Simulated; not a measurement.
# CH6InNO: reading failed and doubtful runs

3 inputs were typed for CH6InNO. Each is run as it stands; the log then has to tell whether the result can be used.

Program: an electronic-structure code, Gaussian basis. Level of theory: the settings change from run to run. These are calculated values, not measurements.

## Step 1: The relaxed structure

The structure was relaxed beforehand with PBE0-D4 in a triple-zeta def2 set. In takes a core potential in def2 sets; no spin-orbit term is included.

SMILES `N[CH](O)[InH2]`, 10 atoms, charge 0, spin multiplicity 1.

Atoms are counted from 1 here; the program's logs count them from 0.

Bond lengths: N1–C2 1.430 Å, N1–H5 1.012 Å, N1–H6 1.015 Å, C2–O3 1.432 Å, C2–In4 2.184 Å, C2–H7 1.095 Å, O3–H8 0.964 Å, In4–H9 1.731 Å, In4–H10 1.726 Å. Angles: C2–N1–H5 112.1°, C2–N1–H6 113.5°, H5–N1–H6 108.5°, N1–C2–O3 115.7°, N1–C2–In4 109.9°, N1–C2–H7 107.4°, O3–C2–In4 103.9°, O3–C2–H7 109.5°, In4–C2–H7 110.3°, C2–O3–H8 109.4°, C2–In4–H9 116.7°, C2–In4–H10 122.2°, H9–In4–H10 121.2°.

## Step 2: Input 1

Input file in.yaml:

```yaml
crystal:
  periodic: [false, false, false]
  atoms:
    - {symbol: N, position_ang: [-1.945258, 1.651930, -0.908576]}
    - {symbol: C, position_ang: [0.534841, 0.763311, -0.310846]}
    - {symbol: O, position_ang: [1.817566, -0.562033, -2.290779]}
    - {symbol: In, position_ang: [0.340531, -1.989009, 2.757734]}
    - {symbol: H, position_ang: [-3.088583, 0.243819, -1.512911]}
    - {symbol: H, position_ang: [-1.960792, 3.053523, -2.218860]}
    - {symbol: H, position_ang: [1.658826, 2.403034, 0.264737]}
    - {symbol: H, position_ang: [2.253130, 0.608855, -3.617852]}
    - {symbol: H, position_ang: [-1.939142, -4.320049, 2.496878]}
    - {symbol: H, position_ang: [2.328880, -1.853381, 5.340457]}
basis:
  gaussian: {orbitals: def2-TZVPD}
hamiltonian: {xc: {name: B97}}
scf: {lower_state_search: off}
output: {forces: true}
```

Command:

```sh
$ dft run in.yaml --threads 4 --pin off --events-out ev --progress --plain --max-ram 10444MiB
```

The program printed, shortened:

```text
Functional definition: B97
  name "B97"
  cite "Becke, J. Chem. Phys. 107, 8554 (1997) doi:10.1063/1.475007"
[...]
      + integral(e_c_pw_opposite_spin*poly(b97_u_opposite, cos0, cos1, cos2))
[...]
1349 factors; their error is unknown
[...]
mean field -9815.03708755 eV, -360.6959600964 hartree, gradient 3.0e-6 eV, S^2 0.000000; 0 other end points of the search recorded, 0 dependent functions left out
[...]
reference -9815.03714576 eV, -360.6959622356 hartree; 24, 24 occupied and 200, 200 virtual orbitals, 1349 factors
Total energy: -9815.03714576 eV, -360.6959622356 hartree
Atom 0 at    -1.945258     1.651930    -0.908576 Å, force    -0.959101    -0.189935    -2.514697 eV/Å
Atom 1 at     0.534841     0.763311    -0.310846 Å, force     1.088259     1.693778    -0.736690 eV/Å
Atom 2 at     1.817566    -0.562033    -2.290779 Å, force     0.232911     3.492642    -1.808375 eV/Å
Atom 3 at     0.340531    -1.989009     2.757734 Å, force    -0.046537    -0.367537     0.324574 eV/Å
Atom 4 at    -3.088583     0.243819    -1.512911 Å, force     2.351621     2.779737     0.808967 eV/Å
Atom 5 at    -1.960792     3.053523    -2.218860 Å, force     0.012680    -2.955343     2.256796 eV/Å
Atom 6 at     1.658826     2.403034     0.264737 Å, force    -1.680242    -2.340324    -0.977662 eV/Å
Atom 7 at     2.253130     0.608855    -3.617852 Å, force    -1.060657    -2.660494     3.228213 eV/Å
Atom 8 at    -1.939142    -4.320049     2.496878 Å, force     0.522854     0.555843     0.041949 eV/Å
Atom 9 at     2.328880    -1.853381     5.340457 Å, force    -0.461788    -0.008368    -0.623075 eV/Å
Dipole moment:    -0.243226    -0.084075     0.853976 e Å
Checks for a lower state left out: stability, starts, cluster_reference, orbital_swaps, neighbouring_geometries, increment
```

Run time: 7.5 s. Hardware: 4 threads of AMD EPYC 7R13, shared host; peak memory 0.56 GiB.

**Diagnosis.** It ended without an error, which proves nothing about the input. The coordinates are in bohr but typed as ångström. The shortest distance is 1.82 Å (O3–H8), against 0.96 Å in the relaxed molecule. Its energy is no property of the relaxed molecule. Fix: take the coordinates from the file in ångström.

## Step 3: Input 2

Input file in.yaml:

```yaml
crystal:
  periodic: [false, false, false]
  atoms:
    - {symbol: N, position_ang: [-2.174063, 1.846233, -1.015444]}
    - {symbol: C, position_ang: [0.597750, 0.853093, -0.347408]}
    - {symbol: O, position_ang: [2.031352, -0.628140, -2.560225]}
    - {symbol: In, position_ang: [0.380585, -2.222960, 3.082104]}
    - {symbol: H, position_ang: [-3.451868, 0.272497, -1.690862]}
    - {symbol: H, position_ang: [-2.191423, 3.412684, -2.479847]}
    - {symbol: H, position_ang: [1.853941, 2.685683, 0.295875]}
    - {symbol: H, position_ang: [2.518148, 0.680470, -4.043391]}
    - {symbol: H, position_ang: [-2.167227, -4.828181, 2.790565]}
    - {symbol: H, position_ang: [2.602808, -2.071379, 5.968611]}
basis:
  gaussian: {orbitals: def2-mTZVPP}
hamiltonian: {xc: {name: wB97X}}
```

Launched as before.

The program printed, shortened:

```text
Functional definition: wB97X
  name "wB97X"
  cite "Chai & Head-Gordon, J. Chem. Phys. 128, 084106 (2008) doi:10.1063/1.2834918"
  cite "Becke, J. Chem. Phys. 107, 8554 (1997) doi:10.1063/1.475007"
[...]
  # The coefficients of nought are those of the uniform gas.
[...]
      + exact_x_lr(omega)
[...]
      + integral(e_c_pw_opposite_spin*poly(b97_u_opposite, 1, cos1, cos2, cos3, cos4))
1235 factors; their error is unknown
322 factors; integrals over basis functions are off by at most 4.8e-5 eV
[...]
mean field -9805.11536611 eV, -360.3313435585 hartree, gradient 2.1e-5 eV, S^2 0.000000; 4 other end points of the search recorded, 0 dependent functions left out
reference -9805.11530136 eV, -360.3313411791 hartree; 24, 24 occupied and 109, 109 virtual orbitals, 1235 factors
Total energy: -9805.11530136 eV, -360.3313411791 hartree
```

It took 13 s on 4 threads of AMD EPYC 7R13, shared host; peak memory 0.44 GiB.

**Diagnosis.** It ended without an error, which proves nothing about the input. The geometry is stretched to more than twice its size. The shortest distance is 2.04 Å (O3–H8), against 0.96 Å in the relaxed molecule. Its energy is no property of the relaxed molecule. Fix: use the relaxed coordinates.

## Step 4: Input 3

Input file in.yaml:

```yaml
crystal:
  periodic: [false, false, false]
  atoms:
    - {symbol: N, position_ang: [-1.029386, 0.874163, -0.480797]}
    - {symbol: C, position_ang: [0.283025, 0.403927, -0.164493]}
    - {symbol: O, position_ang: [0.961814, -0.297415, -1.212228]}
    - {symbol: In, position_ang: [0.180201, -1.052538, 1.459329]}
    - {symbol: H, position_ang: [-1.634407, 0.129023, -0.800598]}
    - {symbol: H, position_ang: [-1.037606, 1.615854, -1.174170]}
    - {symbol: H, position_ang: [0.877813, 1.271630, 0.140092]}
    - {symbol: H, position_ang: [1.192305, 0.322192, -1.914484]}
    - {symbol: H, position_ang: [-1.026149, -2.286071, 1.321290]}
    - {symbol: H, position_ang: [-1.029386, 1.174163, -0.480797]}
basis:
  gaussian: {orbitals: x2c-TZVPPall}
hamiltonian: {xc: {name: B2GP-PLYP}}
```

The command is unchanged.

The program printed, shortened:

```text
Functional definition: B2GP-PLYP
  name "B2GP-PLYP"
  cite "Karton, Tarnopolsky, Lamère, Schatz & Martin, J. Phys. Chem. A 112, 12868 (2008) doi:10.1021/jp801805p"
  cite "Becke, Phys. Rev. A 38, 3098 (1988) doi:10.1103/PhysRevA.38.3098"
  cite "Lee, Yang & Parr, Phys. Rev. B 37, 785 (1988) doi:10.1103/PhysRevB.37.785"
[...]
1626 factors; integrals over basis functions are off by at most 9.7e-4 eV
[...]
mean field -164563.72187261 eV, -6047.6052335214 hartree, gradient 5.9e-6 eV, S^2 0.000000; 0 other end points of the search recorded, 0 dependent functions left out; unrestricted orbitals would lower it
21 core orbitals not correlated: weight in the atoms' cores, before any rotation towards them, 1.000 or more for the frozen orbitals, at most 0.000 for the correlated occupied ones
reference -164563.72199711 eV, -6047.6052380967 hartree; 17, 17 occupied and 199, 199 virtual orbitals, 1626 factors
second order -30.18435241 eV of doubles, -0.00000000 eV of singles
Total energy: -164574.58836397 eV, -6048.0045697135 hartree
Relativity: scalar
```

It took 9.5 s on 4 threads of AMD EPYC 7R13, shared host; peak memory 0.72 GiB.

**Diagnosis.** The run converged, but a converged run isn't a right one. One atom was put on top of another. The shortest distance is 0.30 Å (N1–H10), against 0.96 Å in the relaxed molecule. Its energy is no property of the relaxed molecule. Fix: restore the atom's position.

## Step 5: Summary

```csv
input,level,ended,cause,time
1,B97/def2-TZVPD,converged,the coordinates are in bohr but typed as ångström,7.5 s
2,wB97X/def2-mTZVPP,converged,the geometry is stretched to more than twice its size,13 s
3,B2GP-PLYP/x2c-TZVPPall,converged,one atom was put on top of another,9.5 s
```

**Reading.** 3 converged. The dangerous case is the input that converges on a wrong geometry, charge, spin, basis or grid: often only a look at the input shows it.
